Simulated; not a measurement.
# NbP2: altered inputs and their outcomes, part 2 of 3

Aim, for NbP2: alter the input in ways that users do by mistake, and trace each outcome to its cause.

DFT PBEsol, scalar-relativistic, plane waves, PAW.

The input of step 2, to which the differences refer:

```yaml
crystal:
  lattice:
    - [4.4440017392, -1.6518649596, 0.0]
    - [4.4440017392, 1.6518649596, 0.0]
    - [-3.6822424675, 0.0, 6.6228937678]
  atoms:
    - { symbol: Nb, position: [0.84014981, 0.84014981, 0.79883344] }
    - { symbol: Nb, position: [0.15985019, 0.15985019, 0.20116656] }
    - { symbol: P, position: [0.59729157, 0.59729157, 0.90151873] }
    - { symbol: P, position: [0.40270843, 0.40270843, 0.09848127] }
    - { symbol: P, position: [0.13267672, 0.13267672, 0.52639047] }
    - { symbol: P, position: [0.86732328, 0.86732328, 0.47360953] }
basis:
  ecutwfc: 420
kpoints:
  mp_grid: { grid: [12, 12, 6] }
hamiltonian:
  xc: pbesol
scf:
  occupations: { method: gaussian, width: 0.1 }
output:
  forces: true
  stress: true
  eigenvalues: true
  populations: true
```

**4. The cure for trial 1**

The input, input.yaml:

```yaml
crystal:
  lattice:
    - [4.4440017392, -1.6518649596, 0.0]
    - [4.4440017392, 1.6518649596, 0.0]
    - [-3.6822424675, 0.0, 6.6228937678]
  atoms:
    - { symbol: Nb, position: [0.8522709518, 0.802098193, 0.7952411805] }
    - { symbol: Nb, position: [0.1175853697, 0.2197153698, 0.2029472435] }
    - { symbol: P, position: [0.6473938308, 0.6140762785, 0.8923719871] }
    - { symbol: P, position: [0.369164547, 0.4156514408, 0.1049494636] }
    - { symbol: P, position: [0.1563493128, 0.0962365896, 0.4994781923] }
    - { symbol: P, position: [0.8823316386, 0.8613751509, 0.4529990427] }
basis:
  ecutwfc: 420
kpoints:
  mp_grid: { grid: [6, 6, 4] }
hamiltonian:
  xc: pbesol
scf:
  occupations: { method: gaussian, width: 0.1 }
output:
  forces: true
  stress: true
  eigenvalues: true
relax:
  adjacent_minimum: "off"
  f_tol: 0.005
  max_steps: 100
  cell: { stress_tol: 0.05 }
```

Launch:

```console
$ dft run input.yaml --threads 1 --pin off --max-ram 2560MiB --backend cpu --events-out ev --progress --plain --runs-dir out
```

Standard output:

```text
Warning: RAYON_NUM_THREADS=1 ignored (pool sized by the plan → 1); use --threads N
Engine: dft, x86_64-unknown-linux-gnu
Pseudopotentials: kind: paw
Pseudopotential: Nb, paw, valence charge 13, recommended cutoff 420 eV (normal), Nb.paw
Pseudopotential: P, paw, valence charge 5, recommended cutoff 420 eV (normal), P.paw
Functional definition: PBEsol
  exchange = pbesol_x
  correlation = pbesol_c
Crystal: 6 atoms, lattice volume = 97.236 Å³
Basis set: ecut = 420 eV, 1899 PW (Γ), exchange–correlation on 64×64×108 points (8 copies of the dense FFT grid, shifted against one another)
Bands: 29, of which v1, the nominal top of the filled ones, is band 23 counted from 1 (22 counted from 0)
Symmetry: 1 space group operations
Space group: P1 (ITA 1), of the structure as read, at distance tolerance 4.6e-5 Å
k-points: 76 of 144 (time reversal used)
Non-local potential: Nb, projectors of the file, l = 0: 3, l = 1: 2, l = 2: 2, l = 3: 1
Non-local potential: P, projectors of the file, l = 0: 2, l = 1: 2, l = 2: 2
PAW form: soft (Blöchl's): semilocal exchange-correlation on the pseudo side does not see the compensation charge
PAW frozen core: Nb, regenerated for the run's functional, and the local potential with it (the file was generated under x = pbe(κ = 0.804, μ = 0.2195149727645171), c = pbe(β = 0.06672455060314922))
PAW frozen core: P, regenerated for the run's functional, and the local potential with it (the file was generated under x = pbe(κ = 0.804, μ = 0.2195149727645171), c = pbe(β = 0.06672455060314922))
PAW one-centre angular grid: Nb, 590 points (default); XC on 64 Gauss nodes
PAW one-centre angular grid: P, 110 points (default); XC on 64 Gauss nodes
Initial density: superposition of atomic densities (neutral atoms: chi_scale 0, normalization atom), corrected by the library's trained network
Initial wavefunctions: pseudopotential atomic-orbital guess
Functional: x = pbesol(κ = 0.804, μ = 0.12345679012345678), c = pbesol(β = 0.046)
SCF iter   1: F=—  HF=-11953.713760 eV  |F-HF|=—  |Δ(HF+E_count)|=         —  Δρ=8.46e-3  dr2=1.01e-1  ethr=1.77e-3  ⟨swp⟩=6.3  Hψ=10983  notcnv=0
preconditioner: auto → Kerker (q_TF=auto, 2.408 Å⁻¹)  [metal: Δε(μ)=0.017 eV  Ē_g=6.958 eV  σ=0.100 eV  W_gap=0.10  n_scr=20 (ndim 8)  ℏωp=20.6 eV  f_vac=0.000  D(μ)=1.66/eV (n_scr^D=6)]
SCF iter   2: F=—  HF=-11953.700908 eV  |F-HF|=—  |Δ(HF+E_count)|=   1.29e-2  Δρ=4.61e-3  dr2=3.03e-2  ethr=2.20e-4  ⟨swp⟩=1.1  Hψ=2818  notcnv=0
SCF iter   3: F=—  HF=-11953.695530 eV  |F-HF|=—  |Δ(HF+E_count)|=   5.38e-3  Δρ=5.50e-4  dr2=5.09e-4  ethr=6.58e-5  ⟨swp⟩=2.0  Hψ=2857  notcnv=0
SCF iter   4: F=—  HF=-11953.695444 eV  |F-HF|=—  |Δ(HF+E_count)|=   8.60e-5  Δρ=1.33e-4  dr2=1.72e-5  ethr=1.11e-6  ⟨swp⟩=2.0  Hψ=3074  notcnv=0
SCF iter   5: F=—  HF=-11953.695442 eV  |F-HF|=—  |Δ(HF+E_count)|=   2.32e-6  Δρ=2.51e-5  dr2=1.01e-6  ethr=3.73e-8  ⟨swp⟩=2.4  Hψ=3587  notcnv=0
SCF iter   6: F=-11953.695442 eV  HF=-11953.695442 eV  |F-HF|=3.21e-8  |Δ(HF+E_count)|=   1.23e-7  Δρ=6.15e-6  dr2=6.77e-8  ethr=2.17e-10  ⟨swp⟩=10.1  Hψ=10529  notcnv=0
SCF 1 converged in 6 iterations: F = -11953.695442 eV  dr2 = 6.77e-8
relax step   1: F+E_penalty+E_count = -11953.69544174 eV  Δ(F+E_penalty+E_count) = +0.000e0 eV  max|allowed force component| = 6.059e0 eV/Å  Δτ_max = 0.0000 Å  P = +0.311 GPa  Ω = 97.236 Å³  (6 SCF iters, dr2 threshold 1.00e-7 eV, accepted)
Crystal: 6 atoms, lattice volume = 90.546 Å³
Basis set: ecut = 420 eV, 1783 PW (Γ), exchange–correlation on 64×64×108 points (8 copies of the dense FFT grid, shifted against one another)
Initial density: handed on by an earlier stage of this run
Initial wavefunctions: those handed on with the density
iter 1 solved again at ethr=1.68e-3 eV; its pass at ethr=3.10e-3 eV (dr2=7.74e-1 eV) is discarded
SCF iter   1: F=—  HF=-11955.811509 eV  |F-HF|=—  |Δ(HF+E_count)|=         —  Δρ=2.19e-2  dr2=7.92e-1  ethr=1.68e-3  ⟨swp⟩=1.0  Hψ=13128  notcnv=0
preconditioner: auto → Kerker (q_TF=auto, 2.437 Å⁻¹)  [metal: Δε(μ)=0.023 eV  Ē_g=7.473 eV  σ=0.100 eV  W_gap=0.13  n_scr=20 (ndim 8)  ℏωp=21.4 eV  f_vac=0.000  D(μ)=0.70/eV (n_scr^D=2)]
SCF iter   2: F=—  HF=-11955.696541 eV  |F-HF|=—  |Δ(HF+E_count)|=   1.15e-1  Δρ=1.25e-2  dr2=2.51e-1  ethr=1.68e-3  ⟨swp⟩=1.0  Hψ=2204  notcnv=0
SCF iter   3: F=—  HF=-11955.639664 eV  |F-HF|=—  |Δ(HF+E_count)|=   5.69e-2  Δρ=2.32e-3  dr2=1.21e-2  ethr=5.45e-4  ⟨swp⟩=2.0  Hψ=3478  notcnv=0
SCF iter   4: F=—  HF=-11955.638098 eV  |F-HF|=—  |Δ(HF+E_count)|=   1.57e-3  Δρ=9.51e-4  dr2=1.12e-3  ethr=2.63e-5  ⟨swp⟩=1.6  Hψ=2839  notcnv=0  defer=1
SCF iter   5: F=—  HF=-11955.637931 eV  |F-HF|=—  |Δ(HF+E_count)|=   1.67e-4  Δρ=2.65e-4  dr2=1.02e-4  ethr=2.45e-6  ⟨swp⟩=2.6  Hψ=3164  notcnv=0  defer=1
SCF iter   6: F=—  HF=-11955.637918 eV  |F-HF|=—  |Δ(HF+E_count)|=   1.35e-5  Δρ=9.70e-5  dr2=2.00e-5  ethr=2.22e-7  ⟨swp⟩=2.2  Hψ=3113  notcnv=0  defer=1
SCF iter   7: F=—  HF=-11955.637915 eV  |F-HF|=—  |Δ(HF+E_count)|=   2.55e-6  Δρ=3.03e-5  dr2=1.18e-6  ethr=4.36e-8  ⟨swp⟩=2.0  Hψ=2837  notcnv=0  defer=1
SCF iter   8: F=-11955.637915 eV  HF=-11955.637915 eV  |F-HF|=1.17e-8  |Δ(HF+E_count)|=   1.06e-7  Δρ=5.39e-6  dr2=3.94e-8  ethr=1.30e-9  ⟨swp⟩=7.0  Hψ=9377  notcnv=0
SCF 2 converged in 8 iterations: F = -11955.637915 eV  dr2 = 3.94e-8
relax step   2: F+E_penalty+E_count = -11955.63791530 eV  Δ(F+E_penalty+E_count) = -1.942e0 eV  max|allowed force component| = 1.529e0 eV/Å  Δτ_max = 0.1945 Å  P = +6.528 GPa  Ω = 90.546 Å³  energy of the carried Pulay correction = +1.393e-3 eV  (8 SCF iters, dr2 threshold 6.00e-7 eV, accepted)
Crystal: 6 atoms, lattice volume = 93.736 Å³
Basis set: ecut = 420 eV, 1839 PW (Γ), exchange–correlation on 64×64×108 points (8 copies of the dense FFT grid, shifted against one another)
iter 1 solved again at ethr=2.05e-4 eV; its pass at ethr=3.10e-3 eV (dr2=9.42e-2 eV) is discarded
SCF iter   1: F=—  HF=-11955.849052 eV  |F-HF|=—  |Δ(HF+E_count)|=         —  Δρ=1.01e-2  dr2=9.43e-2  ethr=2.05e-4  ⟨swp⟩=1.0  Hψ=13902  notcnv=0
preconditioner: auto → Kerker (q_TF=auto, 2.423 Å⁻¹)  [metal: Δε(μ)=0.110 eV  Ē_g=7.321 eV  σ=0.100 eV  W_gap=0.45  n_scr=20 (ndim 8)  ℏωp=21.0 eV  f_vac=0.000  D(μ)=0.56/eV (n_scr^D=2)]
SCF iter   2: F=—  HF=-11955.834288 eV  |F-HF|=—  |Δ(HF+E_count)|=   1.48e-2  Δρ=5.84e-3  dr2=3.04e-2  ethr=2.05e-4  ⟨swp⟩=1.0  Hψ=2204  notcnv=0
SCF iter   3: F=—  HF=-11955.826996 eV  |F-HF|=—  |Δ(HF+E_count)|=   7.29e-3  Δρ=1.01e-3  dr2=1.87e-3  ethr=6.61e-5  ⟨swp⟩=2.6  Hψ=3657  notcnv=0
SCF iter   4: F=—  HF=-11955.826704 eV  |F-HF|=—  |Δ(HF+E_count)|=   2.93e-4  Δρ=3.29e-4  dr2=1.30e-4  ethr=4.07e-6  ⟨swp⟩=2.1  Hψ=2771  notcnv=0
SCF iter   5: F=—  HF=-11955.826692 eV  |F-HF|=—  |Δ(HF+E_count)|=   1.13e-5  Δρ=1.02e-4  dr2=2.28e-5  ethr=2.82e-7  ⟨swp⟩=2.4  Hψ=3108  notcnv=0
SCF iter   6: F=—  HF=-11955.826690 eV  |F-HF|=—  |Δ(HF+E_count)|=   2.17e-6  Δρ=3.98e-5  dr2=3.84e-6  ethr=4.95e-8  ⟨swp⟩=2.1  Hψ=2760  notcnv=0
SCF iter   7: F=-11955.826690 eV  HF=-11955.826690 eV  |F-HF|=1.06e-7  |Δ(HF+E_count)|=   4.03e-7  Δρ=9.76e-6  dr2=1.98e-7  ethr=1.30e-9  ⟨swp⟩=3.9  Hψ=8530  notcnv=0
SCF 3 converged in 7 iterations: F = -11955.826690 eV  dr2 = 1.98e-7
relax step   3: F+E_penalty+E_count = -11955.82668977 eV  Δ(F+E_penalty+E_count) = -1.888e-1 eV  max|allowed force component| = 2.111e-1 eV/Å  Δτ_max = 0.1279 Å  P = +0.002 GPa  Ω = 93.736 Å³  energy of the carried Pulay correction = +7.163e-4 eV  (7 SCF iters, dr2 threshold 6.00e-7 eV, accepted)
[... 12 lines left out ...]
relax step   4: F+E_penalty+E_count = -11955.84964868 eV  Δ(F+E_penalty+E_count) = -2.296e-2 eV  max|allowed force component| = 6.718e-2 eV/Å  Δτ_max = 0.0383 Å  P = -0.272 GPa  Ω = 93.986 Å³  energy of the carried Pulay correction = +6.642e-4 eV  (6 SCF iters, dr2 threshold 6.00e-7 eV, accepted)
[... 12 lines left out ...]
relax step   5: F+E_penalty+E_count = -11955.85203634 eV  Δ(F+E_penalty+E_count) = -2.388e-3 eV  max|allowed force component| = 1.797e-2 eV/Å  Δτ_max = 0.0063 Å  P = +0.055 GPa  Ω = 93.690 Å³  energy of the carried Pulay correction = +7.259e-4 eV  (6 SCF iters, dr2 threshold 6.00e-7 eV, accepted)
[... 12 lines left out ...]
relax step   6: F+E_penalty+E_count = -11955.85207366 eV  Δ(F+E_penalty+E_count) = -3.732e-5 eV  max|allowed force component| = 1.608e-3 eV/Å  Δτ_max = 0.0009 Å  P = +0.005 GPa  Ω = 93.727 Å³  energy of the carried Pulay correction = +7.182e-4 eV  (6 SCF iters, dr2 threshold 4.60e-8 eV, accepted)
Initial wavefunctions: pseudopotential atomic-orbital guess (no wavefunctions were taken with the density)
iter 1 solved again at ethr=3.77e-8 eV; its pass at ethr=3.10e-3 eV (dr2=1.74e-5 eV) is discarded
SCF iter   1: F=—  HF=-11955.851530 eV  |F-HF|=—  |Δ(HF+E_count)|=         —  Δρ=3.72e-5  dr2=1.35e-7  ethr=3.77e-8  ⟨swp⟩=3.2  Hψ=17241  notcnv=0
SCF iter   2: F=—  HF=-11955.851530 eV  |F-HF|=—  |Δ(HF+E_count)|=   3.28e-7  Δρ=1.94e-5  dr2=3.53e-8  ethr=2.94e-10  ⟨swp⟩=2.2  Hψ=3407  notcnv=0
SCF iter   3: F=—  HF=-11955.851530 eV  |F-HF|=—  |Δ(HF+E_count)|=   9.11e-8  Δρ=6.79e-7  dr2=1.40e-10  ethr=7.68e-11  ⟨swp⟩=3.0  Hψ=3942  notcnv=0
iter 4 did not close the SCF: its close was put off for the readings that it lacked (scf_convergence_deferred on its scf_iter line)
SCF iter   4: F=-11955.851530 eV  HF=-11955.851530 eV  |F-HF|=1.82e-12  |Δ(HF+E_count)|=  9.09e-11  Δρ=1.20e-7  dr2=6.66e-12  ethr=1.00e-12  ⟨swp⟩=1.0  Hψ=2210  notcnv=0
iter 5 did not close the SCF: its close was put off for the readings that it lacked (scf_convergence_deferred on its scf_iter line)
SCF iter   5: F=-11955.851530 eV  HF=-11955.851530 eV  |F-HF|=0.00e0  |Δ(HF+E_count)|=    0.00e0  Δρ=1.71e-8  dr2=2.94e-13  ethr=1.00e-12  ⟨swp⟩=1.0  Hψ=2204  notcnv=0
iter 6 did not close the SCF: its close was put off for the readings that it lacked (scf_convergence_deferred on its scf_iter line)
SCF iter   6: F=-11955.851530 eV  HF=-11955.851530 eV  |F-HF|=0.00e0  |Δ(HF+E_count)|=  1.82e-12  Δρ=3.73e-9  dr2=2.59e-14  ethr=1.00e-12  ⟨swp⟩=1.0  Hψ=2204  notcnv=0
iter 7 did not close the SCF: its close was put off for the readings that it lacked (scf_convergence_deferred on its scf_iter line)
SCF iter   7: F=-11955.851530 eV  HF=-11955.851530 eV  |F-HF|=1.82e-12  |Δ(HF+E_count)|=    0.00e0  Δρ=7.78e-10  dr2=5.46e-16  ethr=1.00e-12  ⟨swp⟩=1.0  Hψ=2204  notcnv=0
SCF iter   8: F=-11955.851530 eV  HF=-11955.851530 eV  |F-HF|=1.82e-12  |Δ(HF+E_count)|=  1.82e-12  Δρ=1.93e-10  dr2=5.51e-17  ethr=1.00e-12  ⟨swp⟩=1.0  Hψ=4712  notcnv=0
SCF 7 converged in 8 iterations: F = -11955.851530 eV  dr2 = 5.51e-17
relax step   7: F+E_penalty+E_count = -11955.85153038 eV  Δ(F+E_penalty+E_count) = +5.433e-4 eV  max|allowed force component| = 1.624e-3 eV/Å  Δτ_max = 0.0000 Å  P = -0.006 GPa  Ω = 93.727 Å³  stress off target by 2.20e-2 GPa  SCF on the basis re-selected at this cell (its energy is not comparable with the rows above)  (8 SCF iters)
basis re-selected at this cell: Δ(F+E_penalty+E_count) = +5.433e-4 eV, ΔP = -0.011 GPa vs the last step (what re-selecting the basis moved, of the pressure what is left beyond the Pulay correction that the steps carried, after the strain that the cell walked since its last selection, with what the two solves' SCF thresholds leave and, on support functions, any second-order correction that the steps lacked; it is no measure of the basis error at this ecutwfc). This SCF's stress stands 2.20e-2 GPa from its target on what of the cell is left free (relax.cell.stress_tol is 5.00e-2 GPa) and its largest allowed force component is 1.62e-3 eV/Å (relax.f_tol is 5.00e-3 eV/Å): within both
SCF converged after 8 iterations
Free energy (F): -11955.851530 eV
Harris-Foulkes:  -11955.851530 eV  (|F-HF|=1.82e-12)
Internal energy: -11955.849568 eV  (E = F + TS)
E sigma→0 (E₀):  -11955.850549 eV
Entropy (-TS):   -0.001962 eV (-0.327 meV/atom)
Fermi energy:    13.307934 eV
--- Per-component energies (eV) ---
  E_band       = -126.724140
  E_kinetic    = 1079.285651
  E_local      = -2104.416630  (includes V_loc(G=0)·N_el)
  E_nonlocal   = 375.677771
  E_hartree    = 722.665697
  E_xc         = -598.696035
  E_vxc        = -675.402070  (∫ρ·V_xc dr)
  E_paw        = -8251.380767  (= ΣΔE_a)
  E_vpaw       = -247.200284  (= ΣTr[D̂ρ^β])
  E_aug_tail   = 0.000027  (compensation charges beyond the density's cutoff)
  E_ewald      = -3179.547085
  E_core_change = 0.561802  (= ΣΔE_core)
  E_smearing   = -0.001962  (= −TS)
  E_closure    = -0.000000  (closes the sum)
  Σ components = -11955.851530   (vs F -11955.851530, Δ=0.00e0)
--- Forces (eV/Å), atoms counted from 1 ---
  atom   1  Nb    -0.00056833    -0.00001242     0.00162369
  atom   2  Nb     0.00040495     0.00010955    -0.00145702
  atom   3  P     -0.00001322    -0.00010506     0.00011529
  atom   4  P      0.00017303     0.00009092    -0.00017207
  atom   5  P     -0.00049017     0.00002987     0.00141688
  atom   6  P      0.00049374    -0.00011285    -0.00152676
  max |Σ_I F_I| component: 7.67e-10 eV/Å
--- Stress (GPa, compression-positive) ---
        0.010783      -0.000222      -0.000096
       -0.000222      -0.022007       0.000188
       -0.000096       0.000188      -0.006609
  P = ⅓ Tr σ = -0.0059 GPa (-0.059 kbar)
--- Band table (eV; the first three rows and the last of 76) ---
  k-point 0: bands = ["-41.3339", "-41.2936", "-17.7274", "-17.5336", "-17.4903", "-17.3619", "-17.3207", "-17.3029", "-0.4838", "1.6335", "3.6227", "5.6793", "6.8742", "8.0765", "8.1105", "10.6454", "11.0877", "11.1169", "11.2148", "11.3416", "12.0791", "12.3816", "13.0082", "14.0173", "14.6371", "14.9990", "16.0523", "17.0059", "17.2482"]
  k-point 1: bands = ["-41.3336", "-41.2939", "-17.7167", "-17.5391", "-17.4894", "-17.3629", "-17.3196", "-17.3098", "-0.2949", "1.1908", "3.8593", "5.6682", "7.0356", "8.0718", "8.4464", "10.2012", "10.7057", "10.9766", "11.3272", "11.4676", "12.3488", "12.3776", "12.6523", "14.2162", "14.6949", "15.0501", "16.1084", "16.9584", "17.0079"]
  k-point 2: bands = ["-41.3333", "-41.2942", "-17.7050", "-17.5458", "-17.4883", "-17.3639", "-17.3186", "-17.3168", "0.0440", "0.6565", "4.0207", "5.6512", "7.4140", "7.9637", "8.7778", "9.5576", "10.9801", "11.0452", "11.0699", "11.3336", "11.8944", "12.8091", "13.0663", "13.1759", "15.5564", "15.8435", "15.9579", "16.3454", "16.3715"]
  k-point 75: bands = ["-41.3331", "-41.2938", "-17.7248", "-17.5673", "-17.4881", "-17.3644", "-17.3200", "-17.3060", "1.1747", "1.5629", "2.4963", "3.2109", "7.5021", "7.5452", "10.7252", "11.1360", "11.2129", "11.3167", "11.3815", "12.0994", "12.4261", "12.5320", "13.3860", "13.8134", "14.6439", "14.8664", "15.4531", "16.4528", "16.4866"]
--- Relaxed structure (6 steps of the walk, 6 accepted, 1 SCFs on fresh bases) ---
  F+E_penalty+E_count = -11955.85153038 eV   max|allowed force component| = 1.624e-3 eV/Å   (the final SCF, on the basis selected at the relaxed cell)
  cell:  # Å, volume = 93.7269 Å³
    - [4.40853576902607, -1.6218777525241916, 0.007971122040441666]
    - [4.408534138164088, 1.621873365026626, 0.007968897970222813]
    - [-3.640977444555435, -2.6408186360594003e-6, 6.547659364078912]
  atoms:
    - { symbol: Nb, position: [0.8446697726492824, 0.8420117858496738, 0.7911982649326313] }
    - { symbol: Nb, position: [0.16369737076228538, 0.16103751814320827, 0.19146331825385138] }
    - { symbol: P, position: [0.6009317126616187, 0.5982816029853211, 0.889597574094208] }
    - { symbol: P, position: [0.4074339078820661, 0.40476742915747754, 0.09306493050130085] }
    - { symbol: P, position: [0.1385381905620935, 0.1358772439945665, 0.517087790866537] }
    - { symbol: P, position: [0.8698246961826539, 0.867177442469753, 0.46557523105147125] }
```

Wall time 2.4 min (1 thread of Intel Xeon at 2.70GHz, shared host); peak memory 0.49 GiB.

Step by step:

| step | E - E(step 1) (eV/cell) | largest force component (eV/Å) | pressure (GPa) | volume (Å³) |
| --- | --- | --- | --- | --- |
| 1 | 0.0000 | 6.0590 | 0.31 | 97.24 |
| 2 | -1.9425 | 1.5290 | 6.53 | 90.55 |
| 3 | -2.1312 | 0.2111 | 0.00 | 93.74 |
| 4 | -2.1542 | 0.0672 | -0.27 | 93.99 |
| 5 | -2.1566 | 0.0180 | 0.06 | 93.69 |
| 6 | -2.1566 | 0.0016 | 0.01 | 93.73 |
| 7 | -2.1561 | 0.0016 | -0.01 | 93.73 |

Step 1 is the start. Step 7 repeats the geometry before it on a plane-wave basis chosen anew for that cell, so its energy need not be comparable with the rows above.

|  | before | after | change |
| --- | --- | --- | --- |
| a (Å) | 4.741 | 4.697 | -0.9 % |
| b (Å) | 4.741 | 4.697 | -0.9 % |
| c (Å) | 7.578 | 7.492 | -1.1 % |
| α (°) | 117.10 | 117.04 | 0.0 % |
| β (°) | 117.10 | 117.04 | 0.0 % |
| γ (°) | 40.78 | 40.40 | -0.9 % |
| volume (Å³/atom) | 16.21 | 15.62 | -3.6 % |
| shortest distance (Å) | 2.114 | 2.208 | +4.5 % |
| space group (0.01 Å) | P1 | C2/m | changed |

Result: -1992.6418 eV/atom at zero smearing, volume 15.62 Å³/atom and no gap on the mesh.

[end of part 2 of 3]
